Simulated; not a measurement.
Debugging a relaxation followed by a look at the electronic structure of YS2, space group Fd-3m (the DFT code, driven from Python).

Script `pipeline_ys2.py`:
```python
import dft as az
from ase import Atoms
import numpy as np

FUNCTIONAL = "PBE"
FILLING = "Fixed"


def count_gap(report):
    # lowest empty less highest filled band, counting bands; zero where they overlap
    return max(report.get("gap_by_band_count_ev") or 0.0, 0.0)


def configured(crystal, spacing):
    return (
        crystal.calculation()
        .pseudopotentials("paw")
        .functional(FUNCTIONAL)
        .occupations(FILLING)
        .basis(19 * az.Ha)
        .kpoints(spacing=spacing)
    )


def main() -> None:
    atoms = Atoms(
        ["Y", "Y", "S", "S", "S", "S"],
        scaled_positions=[
            (0.0, 0.0, 0.0),
            (0.25, 0.25, 0.25),
            (0.625, 0.625, 0.625),
            (0.125, 0.625, 0.625),
            (0.625, 0.125, 0.625),
            (0.625, 0.625, 0.125),
        ],
        cell=[
            (0.0, 3.914717, 3.914717),
            (3.914717, 0.0, 3.914717),
            (3.914717, 3.914717, 0.0),
        ],
        pbc=True,
    )
    ys2 = az.Crystal.from_ase(atoms)

    relaxed = configured(ys2, 0.4).relax(cell=True, force_tolerance=0.01, max_steps=40).checkpoint(write="relax.run", compress=False).run()
    cell = np.asarray(relaxed.lattice.cell_ang)
    print("relaxed edges (A):", np.linalg.norm(cell, axis=1).round(4), " volume:", round(abs(np.linalg.det(cell)), 3), "A^3")
    for site in relaxed.lattice.sites:
        print(" ", site.symbol, np.round(site.position_frac, 4) + 0.0)

    final = az.Crystal.from_checkpoint("relax.run")
    out = configured(final, 0.3).stress().band_table().density_of_states(energy_step=0.05).run()
    report = out.report
    dos = out.density_of_states()
    print(f"pressure at the relaxed cell {np.trace(report['stress_gpa']) / 3:.3f} GPa, gap by band count {count_gap(report):.3f} eV")
    if count_gap(report) == 0:
        print("states/eV at the Fermi level:", round(float(np.interp(dos.fermi_ev, dos.energies_ev, dos.spin_summed_g_bin_mean_per_ev)), 3))


if __name__ == "__main__":
    main()
```

Running `python pipeline_ys2.py` prints:
```text
RunWarning: iter 1: σ=0 fill of 23 bands saw a band overlap (occupied 11.3249 eV > unoccupied 10.5799 eV) — on an unconverged iterate often a transient of an unconverged empty band; one that stands [...]
RunWarning: a fill by count may have filled part of one level: at k-index 6 the highest filled band, 10.771236 eV, and the lowest empty band, 10.771236 eV, stand 5.329e-15 eV apart, within the [...]
RunWarning: the bands overlap at the fill by count (23 filled at each k-point of a channel): the highest filled level, 11.163053 eV at k-index 0, stands 0.6841 eV over the lowest empty one, 10.478952 [...]
relaxed edges (A): [5.5514 5.5514 5.5514]  volume: 120.977 A^3
  Y [0. 0. 0.]
  Y [0.25 0.25 0.25]
  S [0.625 0.625 0.625]
  S [0.125 0.625 0.625]
  S [0.625 0.125 0.625]
  S [0.625 0.625 0.125]
DeckWarning: crystal.checkpoint: the structure is that of relax.run, a `relax` run, at its step 3: its result, under pbe at a charge of 0 e; 6 atoms read, 0 with a starting moment [...]
pressure at the relaxed cell 0.055 GPa, gap by band count 0.000 eV
states/eV at the Fermi level: 8.845
```
(Warnings from the package without file and line, shortened, repeats left out.)

The script ran to its end, but the result can't be trusted. Why?

The fault: fixed occupations, though the bands overlap at this level of theory. The change:

```diff
--- before
+++ after
@@ -5,3 +5,4 @@
 FUNCTIONAL = "PBE"
-FILLING = "Fixed"
+FILLING = "fermi_dirac"
+SMEARING_WIDTH = 0.1
 
@@ -18,3 +19,3 @@
         .functional(FUNCTIONAL)
-        .occupations(FILLING)
+        .occupations(FILLING, width=SMEARING_WIDTH)
         .basis(19 * az.Ha)
```

After the fix:

```console
$ python pipeline_ys2.py
relaxed edges (A): [5.5232 5.5232 5.5232]  volume: 119.14 A^3
  Y [0. 0. 0.]
  Y [0.25 0.25 0.25]
  S [0.625 0.625 0.625]
  S [0.125 0.625 0.625]
  S [0.625 0.125 0.625]
  S [0.625 0.625 0.125]
DeckWarning: crystal.checkpoint: the structure is that of relax.run, a `relax` run, at its step 3: its result, under pbe at a charge of 0 e; 6 atoms read, 0 with a starting moment [...]
pressure at the relaxed cell 0.223 GPa, gap by band count 0.000 eV
states/eV at the Fermi level: 5.103
```
(Warnings from the package without file and line, shortened.)

What to keep in mind:
- No spin polarisation was allowed.
- The mesh is modest for a metal, so energies can be off by several to tens of meV an atom and pressures by half a GPa or more; differences at equal mesh fare better.
- The zero of the levels is a convention of the potentials, so an absolute Fermi energy is no work function.
- A gap by band count of zero or less means overlapping bands, a metal.
- The structure comes from a database of computed cells and needn't be a stable or known phase.
- Gaps and levels are Kohn-Sham values on a finite set of k-points, without spin-orbit coupling.
- Where the second run takes another functional or mesh than the relaxation, its pressure isn't zero; pressure is positive in compression.
- The computed bands are complete only to about 1.4 eV above the Fermi level; beyond that the density of states is undercounted.
- The whole script took 11 s on 1 thread of Arm Neoverse V2, with other jobs on the host, peak memory 0.49 GiB.
